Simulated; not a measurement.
# Sn: response to strain

Sn is deformed so: equal xx and yy strain of +2 %. What stress and forces result, by LAPW, PAW and all-electron datasets made for the crystal?

Program: an electronic-structure code. Level of theory: DFT LDA, scalar-relativistic. These are calculated values, not measurements.

**Experimental background.**

White tin ($\beta$-Sn): measured values

Q: Which phase is meant, and what are its cell and bond lengths?
A: The phase is metallic white tin, tetragonal $I4_1/amd$, which survives metastably at low temperature, where grey tin is stable. Rietveld refinement of the tin in a ball-milled Si-Ni-Sn-Al composite gives $a = 5.8303 \pm 0.0002$ Å and $c = 3.1822 \pm 0.0001$ Å [7, 8]. Scanning 3DXRD on a whisker from a tin coating on copper gives smaller averages, 5.812 and 3.170 Å, which the source warns may not be stress-free [9]; the composite agrees better with the usual 5.83 and 3.18 Å. EXAFS on bulk tin at room temperature finds four neighbours at 3.02 Å and two at 3.18 Å [10]. Thermal expansion up to room temperature lengthens the cell by some tenths of a per cent over a static one, more along $c$ than along $a$.

Q: At what temperature does it become superconducting?
A: Resistance falls sharply to zero at 3.8 K in a film grown by molecular beam epitaxy on an InAlSb buffer [1]. Magnetometry on a $^{119}$Sn foil gives $3.85 \pm 0.05$ K [2]. Both lie slightly above the usual bulk value of 3.7 K.

Q: What is the $^{119}$Sn isomer shift?
A: At room temperature, relative to BaSnO$_3$, it is $2.56 \pm 0.01$ mm/s for $\beta$-Sn in a decomposed Sr-Sn-O sample [3] and $2.56 \pm 0.02$ mm/s for bulk metal [5]. A 30 nm polycrystalline film on SiO$_2$/Si gives $2.64 \pm 0.01$ mm/s relative to SnO$_2$ [4]. The two oxides have nearly the same zero, so the choice of reference does not explain the difference. A value quoted from earlier work is 2.60 mm/s at 4.2 K [3].

Q: How does the Knight shift respond to pressure?
A: NMR on high-purity powder gives the perpendicular component for $^{119}$Sn minus the $^{63}$Cu shift of copper metal. At 4.2 K this difference falls from 0.439% at ambient pressure to 0.342% at 9.33 GPa; at room temperature it falls from 0.463% to 0.363% at 8.89 GPa [11]. The copper shift must be added to obtain that of tin itself.

Q: What is known of its vibrations and its reaction with lithium?
A: The film on InAlSb shows a Raman peak at 125 cm$^{-1}$, assigned to the optical phonon of $\beta$-Sn [1]. In lithium cells at room temperature, the plateau assigned to Li$_2$Sn$_5$ formation lies at 0.64 V against Li/Li$^+$ [6]. Being measured under current during lithiation, it lies below the equilibrium voltage.

Sources

[1] "Controlling structural phases of Sn through lattice engineering" (2024, arXiv:2407.17609)
[2] "The influence of phonon softening on the superconducting critical temperature of Sn nanostructures" (2020, doi:10.1038/s41598-020-62617-4)
[3] "Negative ionic states of tin in the oxide superconductor Sr$_{3-x}$SnO revealed by M\"{o}ssbauer spectroscopy" (2019, arXiv:1911.12934)
[4] "Structural and electronic properties of the pure and stable elemental 3D topological Dirac semimetal $\alpha$-Sn" (2019, arXiv:1912.01470)
[5] "Role of Structure and Composition on the Performances of P-Type Tin Oxide Thin-Film Transistors Processed at Low-Temperatures" (2019, doi:10.3390/nano9030320)
[6] "Structural and Electrochemical Properties of Type VIII Ba8Ga16−δSn30+δ Clathrate (δ ≈ 1) during Lithiation" (2021, doi:10.1021/acsami.1c07240)
[7] "Role of silicon and carbon on the structural and electrochemical properties of Si-Ni$_{3.4}$Sn$_4$-Al-C anodes for Li-ion batteries" (2020, arXiv:2006.12552)
[8] "Impact of Surface Chemistry of Silicon Nanoparticles on the Structural and Electrochemical Properties of Si/Ni3.4Sn4 Com-posite Anode for Li-Ion Batteries" (2021, arXiv:2101.01560)
[9] "Scanning 3DXRD Measurement of Grain Growth, Stress, and Formation of Cu6Sn5 around a Tin Whisker during Heat Treatment" (2019, doi:10.3390/ma12030446)
[10] "Metallic tin quantum sheets confined in graphene toward high-efficiency carbon dioxide electroreduction" (2016, doi:10.1038/ncomms12697)
[11] "Space efficient opposed-anvil high-pressure cell and its application to optical and NMR measurements up to 9 GPa" (2009, arXiv:0910.1767)

This is context; the session makes no direct comparison.

### 1 The system as given

Symmetry: I4_1/amd, No. 141, tetragonal system. The conventional cell has a = 5.832 Å, b = 5.832 Å, c = 3.181 Å, α = 90.00°, β = 90.00°, γ = 90.00°. Around Sn (site symmetry -4m2) lie 6 Sn at 3.02 to 3.18 Å.

As a file:

```cif
data_structure
_symmetry_space_group_name_H-M 'I4_1/amd:1'
_symmetry_Int_Tables_number 141
_cell_length_a 5.8317
_cell_length_b 5.8317
_cell_length_c 3.1813
_cell_angle_alpha 90.000
_cell_angle_beta 90.000
_cell_angle_gamma 90.000
_cell_volume 108.19
loop_
_atom_site_label
_atom_site_type_symbol
_atom_site_symmetry_multiplicity
_atom_site_Wyckoff_symbol
_atom_site_fract_x
_atom_site_fract_y
_atom_site_fract_z
_atom_site_occupancy
Sn1 Sn 4 a 0.00000 0.00000 0.00000 1
```

The file gives the conventional cell by its symmetry; the runs use the cell typed in the input.

Atoms are numbered in the order of the input: Sn1, Sn2.

### 2 After the deformation

Space group I4_1/amd before, I4_1/amd after.

### 3 Full-potential LAPW

Contents of input.yaml:

```yaml
crystal:
  lattice:
    - [-2.974167, 2.974167, 1.59065]
    - [2.974167, -2.974167, 1.59065]
    - [2.974167, 2.974167, -1.59065]
  atoms:
    - { symbol: Sn, position: [0.0, 0.0, 0.0] }
    - { symbol: Sn, position: [0.75, 0.25, 0.5] }
kpoints:
  mp_grid: { grid: [15, 15, 15] }
  band_path:
    path:
      - [0.0, 0.0, 0.0]
      - [0.0, 0.0, 0.5]
      - [-0.5, 0.5, 0.5]
      - [0.0, 0.0, 0.0]
      - [0.321508648, 0.321508648, -0.321508648]
      - [-0.321508648, 0.678491352, 0.321508648]
      - [-0.5, 0.5, 0.5]
      - [0.0, 0.0, 0.5]
      - [0.25, 0.25, 0.25]
    npoints: 5
scf:
  occupations: { method: fermi_dirac, width: 0.05 }
hamiltonian:
  xc: lda
  pseudopotentials: { kind: all_electron, lapw: { basis_error: 0.0005 } }
output:
  forces: true
  stress: true
  eigenvalues: true
```

Command:

```console
$ dft run input.yaml --threads 1 --pin off --max-ram 3072MiB --backend cpu --events-out ev --progress --plain --runs-dir out
```

Standard output:

```text
LAPW: plane waves up to 7.580 Å⁻¹, error target 5.0e-4 eV per atom; small_component_spin mean_spin; Sn in spheres of 1.539 Å, 22 of its electrons in bands, Dirac shells []
Engine: dft
Pseudopotentials: kind: all_electron
Pseudopotential: Sn, LAPW, valence charge 22, Koelling and Harmon's equation, gaussian nucleus
Functional definition: SPW92
  exchange = slater_x
  correlation = pw_c
Crystal: 2 atoms, lattice volume = 56.281 Å³
Basis set: ecut = 218.90236986997178 eV, 419 PW (Γ), FFT grids on a1+a2, a2, a3, exchange–correlation at level 2
Bands: 27, of which v1, the nominal top of the filled ones, is band 22 counted from 1 (21 counted from 0)
Symmetry: 16 space group operations
Space group: I41/amd (ITA 141), of the structure as read, at distance tolerance 3.8e-5 Å
k-points: 288 of 3375
Non-local potential: Sn, projectors of the file, none
Initial density: superposition of atomic densities (chi_scale 0.1, normalization cell)
Initial wavefunctions: plane waves of lowest kinetic energy (no species holds an atomic orbital)
Functional: x = slater, c = lda
iter 1 solved again at ethr=7.06e-5 eV; its pass at ethr=1.00e-1 eV (dr2=3.11e-2 eV) is discarded
SCF iter   1: F=—  HF=-335889.838324 eV  |F-HF|=—  |Δ(HF+E_count)|=         —  Δρ=8.90e-3  dr2=3.12e-2  ethr=7.06e-5  ⟨swp⟩=3.0  Hψ=53464  notcnv=0
preconditioner: auto → Kerker (q_TF=auto, 2.619 Å⁻¹)  [metal: Δε(μ)=0.014 eV  Ē_g=20.577 eV  σ=0.050 eV  W_gap=0.07  n_scr=16 (ndim 8)  ℏωp=26.2 eV  f_vac=0.000  D(μ)=0.88/eV (n_scr^D=4)]
SCF iter   2: F=—  HF=-335889.808732 eV  |F-HF|=—  |Δ(HF+E_count)|=   2.96e-2  Δρ=5.84e-3  dr2=1.60e-2  ethr=7.06e-5  ⟨swp⟩=2.0  Hψ=23485  notcnv=0
SCF iter   3: F=—  HF=-335889.806457 eV  |F-HF|=—  |Δ(HF+E_count)|=   2.28e-3  Δρ=3.23e-3  dr2=5.54e-3  ethr=3.63e-5  ⟨swp⟩=2.0  Hψ=23327  notcnv=0
SCF iter   4: F=—  HF=-335889.806242 eV  |F-HF|=—  |Δ(HF+E_count)|=   2.15e-4  Δρ=1.13e-3  dr2=8.85e-4  ethr=1.26e-5  ⟨swp⟩=2.0  Hψ=23327  notcnv=0
iter 5 solved again at ethr=7.49e-8 eV; its pass at ethr=2.01e-6 eV (dr2=3.30e-5 eV) is discarded
SCF iter   5: F=—  HF=-335889.806083 eV  |F-HF|=—  |Δ(HF+E_count)|=   1.59e-4  Δρ=1.94e-4  dr2=3.29e-5  ethr=7.49e-8  ⟨swp⟩=2.0  Hψ=39244  notcnv=0
SCF iter   6: F=—  HF=-335889.806081 eV  |F-HF|=—  |Δ(HF+E_count)|=   1.85e-6  Δρ=7.92e-5  dr2=5.58e-6  ethr=7.49e-8  ⟨swp⟩=2.0  Hψ=23327  notcnv=0
SCF iter   7: F=—  HF=-335889.806081 eV  |F-HF|=—  |Δ(HF+E_count)|=   6.09e-7  Δρ=2.07e-5  dr2=3.71e-7  ethr=1.27e-8  ⟨swp⟩=2.0  Hψ=23327  notcnv=0
SCF iter   8: F=-335889.806081 eV  HF=-335889.806081 eV  |F-HF|=3.78e-9  |Δ(HF+E_count)|=   9.36e-8  Δρ=5.25e-6  dr2=1.15e-8  ethr=8.42e-10  ⟨swp⟩=2.0  Hψ=23327  notcnv=0
SCF 1 converged in 8 iterations: F = -335889.806081 eV  dr2 = 1.15e-8
NSCF: frozen V_eff on 41 k-points
SCF converged after 8 iterations
Free energy (F): -335889.806081 eV
Harris-Foulkes:  -335889.806081 eV  (|F-HF|=3.78e-9)
Internal energy: -335889.798538 eV  (E = F + TS)
E sigma→0 (E₀):  -335889.802310 eV
Entropy (-TS):   -0.007543 eV (-3.771 meV/atom)
Fermi energy:    12.688189 eV
--- Per-component energies (eV) ---
  E_band       = -1435.432070
  E_kinetic    = 353165.352782
  E_xc         = -8702.071214
  E_electrostatic = -680353.080107  (all electrons and nuclei)
  E_smearing   = -0.007543  (= −TS)
  E_closure    = 0.000000  (closes the sum)
  E_atoms      = -335880.893080  (free atoms, spherical and without spin; not in F)
  Σ components = -335889.806081   (vs F -335889.806081, Δ=0.00e0)
  Basis errors (estimates in eV, not in F): energy 1.6e-4 per atom: plane waves 1.5e-4 (8.1e-5 summed), levels above the bands 1.3e-59, relativity 2.1e-9, radial functions 9.4e-6, core shells 2.1e-9; eigenvalues (radial functions only) 6.3e-7; not estimated: angular momenta, meshes, grids; target (lapw.basis_error) 5.0e-4; muffin-tin radii Sn 1.539 Å
--- Forces (eV/Å), atoms counted from 1 ---
  atom   1  Sn     0.00000000     0.00000000     0.00000000
  atom   2  Sn     0.00000000     0.00000000     0.00000000
  max |Σ_I F_I| component: 0.00e0 eV/Å
--- Stress (GPa, compression-positive) ---
       -3.679459      -0.000000      -0.000000
       -0.000000      -3.679459       0.000000
       -0.000000       0.000000      -3.557882
  P = ⅓ Tr σ = -3.6389 GPa (-36.389 kbar)
--- Band table (eV; the first three rows and the last of 288) ---
  k-point 0: bands = ["-116.1948", "-116.1942", "-72.1185", "-72.1183", "-72.1095", "-72.1095", "-72.1036", "-72.1036", "-8.7662", "-8.7091", "-8.6591", "-8.6504", "-8.5028", "-8.5028", "-8.4942", "-8.4942", "-8.4242", "-8.3270", "1.7997", "8.6474", "10.7677", "10.7677", "15.7816", "18.5263", "18.5263", "19.4915", "19.5815"]
  k-point 1: bands = ["-116.1948", "-116.1942", "-72.1185", "-72.1183", "-72.1094", "-72.1094", "-72.1037", "-72.1037", "-8.7628", "-8.7095", "-8.6609", "-8.6477", "-8.5044", "-8.5013", "-8.4935", "-8.4931", "-8.4261", "-8.3304", "1.8378", "8.3626", "10.8132", "10.9842", "15.9563", "18.1695", "18.2997", "19.5332", "19.5491"]
  k-point 2: bands = ["-116.1948", "-116.1942", "-72.1185", "-72.1184", "-72.1092", "-72.1092", "-72.1039", "-72.1038", "-8.7527", "-8.7105", "-8.6660", "-8.6397", "-8.5091", "-8.4972", "-8.4916", "-8.4898", "-8.4318", "-8.3402", "1.9520", "7.7320", "10.9492", "11.4227", "16.4673", "17.4428", "17.7439", "19.4058", "19.5175"]
  k-point 287: bands = ["-116.1945", "-116.1945", "-72.1184", "-72.1184", "-72.1099", "-72.1098", "-72.1032", "-72.1032", "-8.7169", "-8.7164", "-8.5401", "-8.5314", "-8.5218", "-8.5193", "-8.5002", "-8.4945", "-8.4905", "-8.4887", "4.9907", "5.1120", "8.1439", "8.2680", "17.9364", "17.9391", "21.1372", "21.3174", "24.6731"]
```

Run time: 76 s. Hardware: 1 thread of Arm Neoverse V2, shared host; peak memory 0.86 GiB.

In short: pressure -3.64 GPa; no gap.

### 4 Frozen-core PAW

Contents of input.yaml:

```yaml
crystal:
  lattice:
    - [-2.974167, 2.974167, 1.59065]
    - [2.974167, -2.974167, 1.59065]
    - [2.974167, 2.974167, -1.59065]
  atoms:
    - { symbol: Sn, position: [0.0, 0.0, 0.0] }
    - { symbol: Sn, position: [0.75, 0.25, 0.5] }
kpoints:
  mp_grid: { grid: [15, 15, 15] }
scf:
  occupations: { method: fermi_dirac, width: 0.05 }
hamiltonian:
  xc: lda
  pseudopotentials: { kind: paw }
output:
  forces: true
  stress: true
  eigenvalues: true
  efg: { contact_densities: true }
```

Command:

```console
$ dft run input.yaml --threads 1 --pin off --max-ram 3072MiB --backend cpu --events-out ev --progress --plain --runs-dir out
```

Standard output:

```text
Sn: output.efg is read without spin–orbit coupling, which moves field gradients at and beside such atoms by some per cent and up to a factor of two; PAW files take it under magnetization.noncollinear and magnetization.spin_orbit
[... 1 set-up line as earlier in the session ...]
Pseudopotentials: kind: paw
Pseudopotential: Sn, paw, valence charge 14, recommended cutoff 420 eV (normal)
[... 3 set-up lines as earlier in the session ...]
Crystal: 2 atoms, lattice volume = 56.281 Å³
Basis set: ecut = 420 eV, 1113 PW (Γ)
Bands: 18, of which v1, the nominal top of the filled ones, is band 14 counted from 1 (13 counted from 0)
[... 2 set-up lines as earlier in the session ...]
k-points: 288 of 3375
Non-local potential: Sn, projectors of the file, l = 0: 2, l = 1: 2, l = 2: 2, l = 3: 2
PAW form: soft (Blöchl's): semilocal exchange-correlation on the pseudo side does not see the compensation charge
PAW frozen core: Sn, regenerated for the run's functional, and the local potential with it (the file was generated under x = pbe(κ = 0.804, μ = 0.2195149727645171), c = pbe(β = 0.06672455060314922))
PAW one-centre angular grid: Sn, 590 points (default); XC on 64 Gauss nodes
Initial density: superposition of atomic densities (neutral atoms: chi_scale 0, normalization atom), corrected by the library's trained network
Initial wavefunctions: pseudopotential atomic-orbital guess
[... 1 set-up line as earlier in the session ...]
SCF iter   1: F=—  HF=-11759.031572 eV  |F-HF|=—  |Δ(HF+E_count)|=         —  Δρ=6.47e-3  dr2=1.06e-2  ethr=1.77e-3  ⟨swp⟩=6.0  Hψ=26630  notcnv=0
preconditioner: auto → Kerker (q_TF=auto, 2.429 Å⁻¹)  [metal: Δε(μ)=0.019 eV  Ē_g=19.962 eV  σ=0.050 eV  W_gap=0.09  n_scr=16 (ndim 8)  ℏωp=26.2 eV  f_vac=0.000  D(μ)=0.91/eV (n_scr^D=4)]
SCF iter   2: F=—  HF=-11759.025644 eV  |F-HF|=—  |Δ(HF+E_count)|=   5.93e-3  Δρ=3.26e-3  dr2=2.88e-3  ethr=3.80e-5  ⟨swp⟩=2.9  Hψ=11803  notcnv=0
SCF iter   3: F=—  HF=-11759.024684 eV  |F-HF|=—  |Δ(HF+E_count)|=   9.60e-4  Δρ=4.92e-4  dr2=1.98e-4  ethr=1.03e-5  ⟨swp⟩=2.0  Hψ=8064  notcnv=0
SCF iter   4: F=—  HF=-11759.024625 eV  |F-HF|=—  |Δ(HF+E_count)|=   5.90e-5  Δρ=2.26e-4  dr2=1.75e-5  ethr=7.07e-7  ⟨swp⟩=2.0  Hψ=9224  notcnv=0
SCF iter   5: F=—  HF=-11759.024614 eV  |F-HF|=—  |Δ(HF+E_count)|=   1.12e-5  Δρ=9.88e-5  dr2=4.75e-6  ethr=6.26e-8  ⟨swp⟩=2.0  Hψ=9228  notcnv=0
SCF iter   6: F=—  HF=-11759.024611 eV  |F-HF|=—  |Δ(HF+E_count)|=   2.51e-6  Δρ=1.88e-5  dr2=2.13e-7  ethr=1.70e-8  ⟨swp⟩=2.1  Hψ=9088  notcnv=0
SCF iter   7: F=-11759.024611 eV  HF=-11759.024611 eV  |F-HF|=1.27e-10  |Δ(HF+E_count)|=   8.62e-8  Δρ=1.58e-6  dr2=1.70e-9  ethr=3.57e-10  ⟨swp⟩=5.9  Hψ=24254  notcnv=0
SCF 1 converged in 7 iterations: F = -11759.024611 eV  dr2 = 1.70e-9
SCF converged after 7 iterations
Free energy (F): -11759.024611 eV
Harris-Foulkes:  -11759.024611 eV  (|F-HF|=1.27e-10)
Internal energy: -11759.017064 eV  (E = F + TS)
E sigma→0 (E₀):  -11759.020838 eV
Entropy (-TS):   -0.007547 eV (-3.773 meV/atom)
Fermi energy:    9.843200 eV
--- Per-component energies (eV) ---
  E_band       = -185.288133
  E_kinetic    = 374.824680
  E_local      = -1761.390565  (includes V_loc(G=0)·N_el)
  E_nonlocal   = -56.272178
  E_hartree    = 1081.631163
  E_xc         = -758.016400
  E_vxc        = -197.109068  (∫ρ·V_xc dr)
  E_paw        = -7988.672623  (= ΣΔE_a)
  E_vpaw       = -708.603442  (= ΣTr[D̂ρ^β])
  E_aug_tail   = -0.000001  (compensation charges beyond the density's cutoff)
  E_ewald      = -2651.970937
  E_core_change = 0.849796  (= ΣΔE_core)
  E_smearing   = -0.007547  (= −TS)
  E_closure    = 0.000000  (closes the sum)
  Σ components = -11759.024611   (vs F -11759.024611, Δ=0.00e0)
--- Forces (eV/Å), atoms counted from 1 ---
  atom   1  Sn     0.00000000     0.00000000     0.00000000
  atom   2  Sn     0.00000000     0.00000000     0.00000000
  max |Σ_I F_I| component: 2.78e-17 eV/Å
--- Stress (GPa, compression-positive) ---
       -3.691864      -0.000000       0.000000
       -0.000000      -3.691864      -0.000000
       -0.000000       0.000000      -3.571450
  P = ⅓ Tr σ = -3.6517 GPa (-36.517 kbar)
--- PAW observables at the nuclei: V_zz in 10²¹ V/m², potentials from the cell's mean, atoms counted from 1 ---
  atom   1  Sn V_zz =    +3.496668   η = 0.0000   by run symmetry: allowed
            electrostatic potential = -8173.559107 V   contact ρ = 1231490.850774 e/Å³
  atom   2  Sn V_zz =    +3.496668   η = 0.0000   by run symmetry: allowed
            electrostatic potential = -8173.559107 V   contact ρ = 1231490.850774 e/Å³
--- Band table (eV; the first three rows and the last of 288) ---
  k-point 0: bands = ["-11.6248", "-11.5700", "-11.5200", "-11.5096", "-11.3639", "-11.3639", "-11.3553", "-11.3553", "-11.2841", "-11.1869", "-1.0448", "5.8010", "7.9237", "7.9237", "12.9361", "15.6831", "15.6831", "16.6465"]
  k-point 1: bands = ["-11.6214", "-11.5704", "-11.5218", "-11.5069", "-11.3654", "-11.3624", "-11.3546", "-11.3542", "-11.2860", "-11.1903", "-1.0067", "5.5166", "7.9691", "8.1398", "13.1109", "15.3257", "15.4563", "16.6885"]
  k-point 2: bands = ["-11.6114", "-11.5714", "-11.5269", "-11.4990", "-11.3701", "-11.3583", "-11.3527", "-11.3509", "-11.2916", "-11.2001", "-0.8924", "4.8864", "8.1051", "8.5778", "13.6222", "14.5985", "14.9002", "16.5615"]
  k-point 287: bands = ["-11.5773", "-11.5768", "-11.3999", "-11.3910", "-11.3815", "-11.3789", "-11.3613", "-11.3554", "-11.3516", "-11.3498", "2.1453", "2.2665", "5.2998", "5.4239", "15.0919", "15.0946", "18.2931", "18.4734"]
```

Run time: 15 s. Hardware: 1 thread of Arm Neoverse V2, shared host; peak memory 0.51 GiB.

Read from it: pressure -3.65 GPa; no gap; Vzz Sn1 3.50 (η = 0.00) (10²¹ V/m²).

(Part 1 of 2 ends here.)
